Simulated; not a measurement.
# C₂H₉NOSi: one molecule under many settings, part 2 of 2

Gaussian basis; the settings change from run to run. Earlier steps stand in the parts before.

### Step 9. B97M-V/def2-mTZVPP

Options: density fitting with cc-pVTZ-jkfit, relativity set to scalar.

File in.yaml:

```yaml
crystal:
  periodic: [false, false, false]
  atoms:
    - {symbol: C, position_ang: [-0.522685, 2.054151, 0.611449]}
    - {symbol: Si, position_ang: [0.248042, 0.368360, 0.826185]}
    - {symbol: C, position_ang: [-0.208047, -0.851998, -0.563559]}
    - {symbol: N, position_ang: [0.545370, -2.089907, -0.545236]}
    - {symbol: O, position_ang: [0.020038, -0.171589, -1.783126]}
    - {symbol: H, position_ang: [-1.612959, 1.990019, 0.640666]}
    - {symbol: H, position_ang: [-0.201536, 2.740355, 1.398405]}
    - {symbol: H, position_ang: [-0.232787, 2.471768, -0.354865]}
    - {symbol: H, position_ang: [-0.178289, -0.255207, 2.113690]}
    - {symbol: H, position_ang: [1.737938, 0.452232, 0.835341]}
    - {symbol: H, position_ang: [-1.268772, -1.136345, -0.478910]}
    - {symbol: H, position_ang: [0.112526, -2.791591, 0.038859]}
    - {symbol: H, position_ang: [1.503092, -1.958130, -0.242591]}
    - {symbol: H, position_ang: [0.045068, -0.851220, -2.467606]}
basis:
  gaussian: {orbitals: def2-mTZVPP, fitting: {mean_field: cc-pVTZ-jkfit}}
hamiltonian: {xc: {name: B97M-V}, pseudopotentials: {relativity: scalar}}
output: {forces: true}
```

On the command line:

```bash
$ dft run in.yaml --threads 4 --pin off --events-out ev --progress --plain --max-ram 10444MiB
```

What it wrote:

```text
Functional definition: B97M-V
  name "B97M-V"
  cite "Mardirossian & Head-Gordon, J. Chem. Phys. 142, 074111 (2015) doi:10.1063/1.4907719"
  cite "Becke, J. Chem. Phys. 107, 8554 (1997) doi:10.1063/1.475007"
  cite "Vydrov & Van Voorhis, J. Chem. Phys. 133, 244103 (2010) doi:10.1063/1.3521275"
  # Of w^i u^j: cxij and so on, Table III.
  parameter cx00 = 1.000
  parameter cx01 = 1.308
  parameter cx02 = 1.901
  parameter cx10 = 0.416
  parameter cx11 = 3.070
  parameter css00 = 1.000
  parameter css02 = -1.855
  parameter css10 = -5.668
  parameter css32 = -20.497
  parameter css42 = -20.364
  parameter cos00 = 1.000
  parameter cos01 = 1.573
  parameter cos03 = -6.298
  parameter cos10 = 2.535
  parameter cos32 = -6.427
  parameter b = 6.0
  parameter c = 0.01
  gx(w, u) = cx00 + cx01*u + cx02*u^2 + (cx10 + cx11*u)*w
  gss(w, u) = css00 + css02*u^2 + css10*w + (css32*w^3 + css42*w^4)*u^2
  gos(w, u) = cos00 + cos01*u + cos03*u^3 + cos10*w + cos32*w^3*u^2
  exchange = spin_sum(e_x_unif_s*gx(b97_w, b97_u_x))
  correlation = spin_sum(e_c_pw_mod_same_spin*gss(b97_w, b97_u_same))
      + integral(e_c_pw_mod_opposite_spin*gos(b97_w_opposite, b97_u_opposite)) + vv10(b, c)
707 factors; integrals over basis functions are off by at most 2.4e-1 eV
mean field evaluation 1: about -13640.0059 eV, gradient 7.7e1 eV
mean field evaluation 2: about -13622.6571 eV, gradient 1.1e2 eV
mean field evaluation 4: about -13652.2451 eV, gradient 6.9e0 eV
mean field evaluation 8: about -13652.3443 eV, gradient 2.0e-1 eV
mean field evaluation 16: about -13652.3444 eV, gradient 1.8e-5 eV
mean field -13652.34443033 eV, -501.7144039232 hartree, gradient 1.8e-5 eV, S^2 0.000000; 0 other end points of the search recorded, 0 dependent functions left out
the calculation of the forces begins
reference -13652.34448732 eV, -501.7144060175 hartree; 25, 25 occupied and 133, 133 virtual orbitals, 707 factors
Total energy: -13652.34448732 eV, -501.7144060175 hartree
Relativity: scalar
Atom 0 at    -0.522685     2.054151     0.611449 Å, force    -0.028263     0.075619     0.002176 eV/Å
Atom 1 at     0.248042     0.368360     0.826185 Å, force     0.010662    -0.004001    -0.003994 eV/Å
Atom 2 at    -0.208047    -0.851998    -0.563559 Å, force    -0.197862    -0.072827     0.327885 eV/Å
Atom 3 at     0.545370    -2.089907    -0.545236 Å, force     0.086913    -0.183720    -0.135007 eV/Å
Atom 4 at     0.020038    -0.171589    -1.783126 Å, force     0.075522     0.099821    -0.191514 eV/Å
Atom 5 at    -1.612959     1.990019     0.640666 Å, force     0.158902     0.035024    -0.010587 eV/Å
Atom 6 at    -0.201536     2.740355     1.398405 Å, force    -0.065083    -0.068740    -0.131010 eV/Å
Atom 7 at    -0.232787     2.471768    -0.354865 Å, force    -0.055320    -0.035883     0.144267 eV/Å
Atom 8 at    -0.178289    -0.255207     2.113690 Å, force     0.031212     0.017164    -0.051854 eV/Å
Atom 9 at     1.737938     0.452232     0.835341 Å, force    -0.055297    -0.020413     0.007480 eV/Å
Atom 10 at    -1.268772    -1.136345    -0.478910 Å, force     0.117468    -0.002108    -0.028334 eV/Å
Atom 11 at     0.112526    -2.791591     0.038859 Å, force     0.079323     0.147446     0.004981 eV/Å
Atom 12 at     1.503092    -1.958130    -0.242591 Å, force    -0.143474     0.002118     0.044785 eV/Å
Atom 13 at     0.045068    -0.851220    -2.467606 Å, force    -0.014702     0.010502     0.020726 eV/Å
Dipole moment:    -0.114648    -0.205567     0.127281 e Å
```

Wall time 5.5 s (4 threads of Arm Neoverse V2, shared host).

Largest force 0.390 eV/Å, dipole 1.29 D.

### Step 10. RPA/cc-pVDZ

This run has atoms shaken by 0.03 Å, finite nuclei, relativity set to scalar, correlated electrons set to outside_noble_gas.

File in.yaml:

```yaml
crystal:
  periodic: [false, false, false]
  atoms:
    - {symbol: C, position_ang: [-0.528853, 2.076070, 0.577432]}
    - {symbol: Si, position_ang: [0.333246, 0.344823, 0.879364]}
    - {symbol: C, position_ang: [-0.219636, -0.849668, -0.569391]}
    - {symbol: N, position_ang: [0.592492, -2.038510, -0.533025]}
    - {symbol: O, position_ang: [0.031962, -0.191261, -1.787954]}
    - {symbol: H, position_ang: [-1.583097, 1.948509, 0.617552]}
    - {symbol: H, position_ang: [-0.184400, 2.732300, 1.386741]}
    - {symbol: H, position_ang: [-0.260046, 2.469044, -0.357577]}
    - {symbol: H, position_ang: [-0.258805, -0.269793, 2.078754]}
    - {symbol: H, position_ang: [1.685563, 0.551821, 0.826172]}
    - {symbol: H, position_ang: [-1.294843, -1.097593, -0.502651]}
    - {symbol: H, position_ang: [0.190288, -2.804709, 0.035621]}
    - {symbol: H, position_ang: [1.528697, -1.989992, -0.212459]}
    - {symbol: H, position_ang: [0.057009, -0.886183, -2.506925]}
basis:
  gaussian: {orbitals: cc-pVDZ, nuclear_model: gaussian}
hamiltonian: {xc: {name: HF}, pseudopotentials: {relativity: scalar}}
correlation: {method: rpa, electrons: outside_noble_gas}
```

Launched as before.

What it wrote:

```text
Functional definition: HF
  name "HF"
  cite "Fock, Z. Phys. 61, 126 (1930) doi:10.1007/BF01340294"
  parent pbe
  exchange = exact_x
  correlation = 0
1095 factors; integrals over basis functions are off by at most 1.3e-3 eV
mean field evaluation 1: about -13597.2994 eV, gradient 4.0e1 eV
mean field evaluation 2: about -13597.4616 eV, gradient 4.0e1 eV
mean field evaluation 4: about -13601.4241 eV, gradient 3.9e0 eV
mean field evaluation 8: about -13601.4791 eV, gradient 3.2e-4 eV
mean field -13601.47909681 eV, -499.8451373941 hartree, gradient 8.6e-6 eV, S^2 0.000000; 0 other end points of the search recorded, 0 dependent functions left out
9 core orbitals not correlated: weight in the atoms' cores, before any rotation towards them, 1.000 or more for the frozen orbitals, at most 0.000 for the correlated occupied ones
reference -13601.47909681 eV, -499.8451373941 hartree; 16, 16 occupied and 94, 94 virtual orbitals, 1095 factors
Total energy: -13625.43973140 eV, -500.7256744742 hartree
Relativity: scalar
```

Run time: 0.8 s. Hardware: 4 threads of Arm Neoverse V2, shared host.

### Step 11. The runs in one table

```
             level  charge  multiplicity  geometry  functions  energy (eV)   time
     HSE06/cc-pVTZ       0             1   relaxed        280   -13627.481   18 s
  PBE0/aug-pcseg-2       0             1   relaxed        441   -13628.332  7.5 s
   RPA/aug-cc-pVTZ       0             1    shaken        441   -13643.257    9 s
   LC-wPBE/cc-pVTZ       0             1   relaxed        280   -13632.158  5.5 s
   PBE/aug-cc-pVDZ       0             1   relaxed        200   -13625.192  2.6 s
     RPBE/def2-SVP       0             1   relaxed        119   -13629.135  1.4 s
  BHLYP/def2-TZVPD       0             1   relaxed        275   -13635.097  5.5 s
B97M-V/def2-mTZVPP       0             1   relaxed        158   -13652.344  5.5 s
       RPA/cc-pVDZ       0             1    shaken        119   -13625.440  0.8 s
```

### Step 12. Results

What follows sums up all 2 parts.

```
                                         quantity                value
                                             runs                    9
                                         quickest   RPA/cc-pVDZ, 0.8 s
                                          slowest  HSE06/cc-pVTZ, 18 s
spread of total energies, same state and geometry              27.2 eV
                  dipole, same state and geometry       1.29 to 1.42 D
```

HSE06/cc-pVTZ took 22 times as long as RPA/cc-pVDZ. The jobs differ in tasks and options as well as level. Total energies at one charge and spin differ by 27 eV between levels, so only differences within one level mean anything. Some of these runs are scalar-relativistic and others not, which shifts the totals of all-electron atoms past neon by several eV an atom and more; core potentials, where a basis has them, take the core out of the total altogether. At the PBE0-D4/def2-TZVP geometry and in the same state, the sound runs without point charges leave forces up to 1.02 eV/Å (RPBE/def2-SVP). At that geometry and state the dipole changes by 11 % between the lowest and highest value.
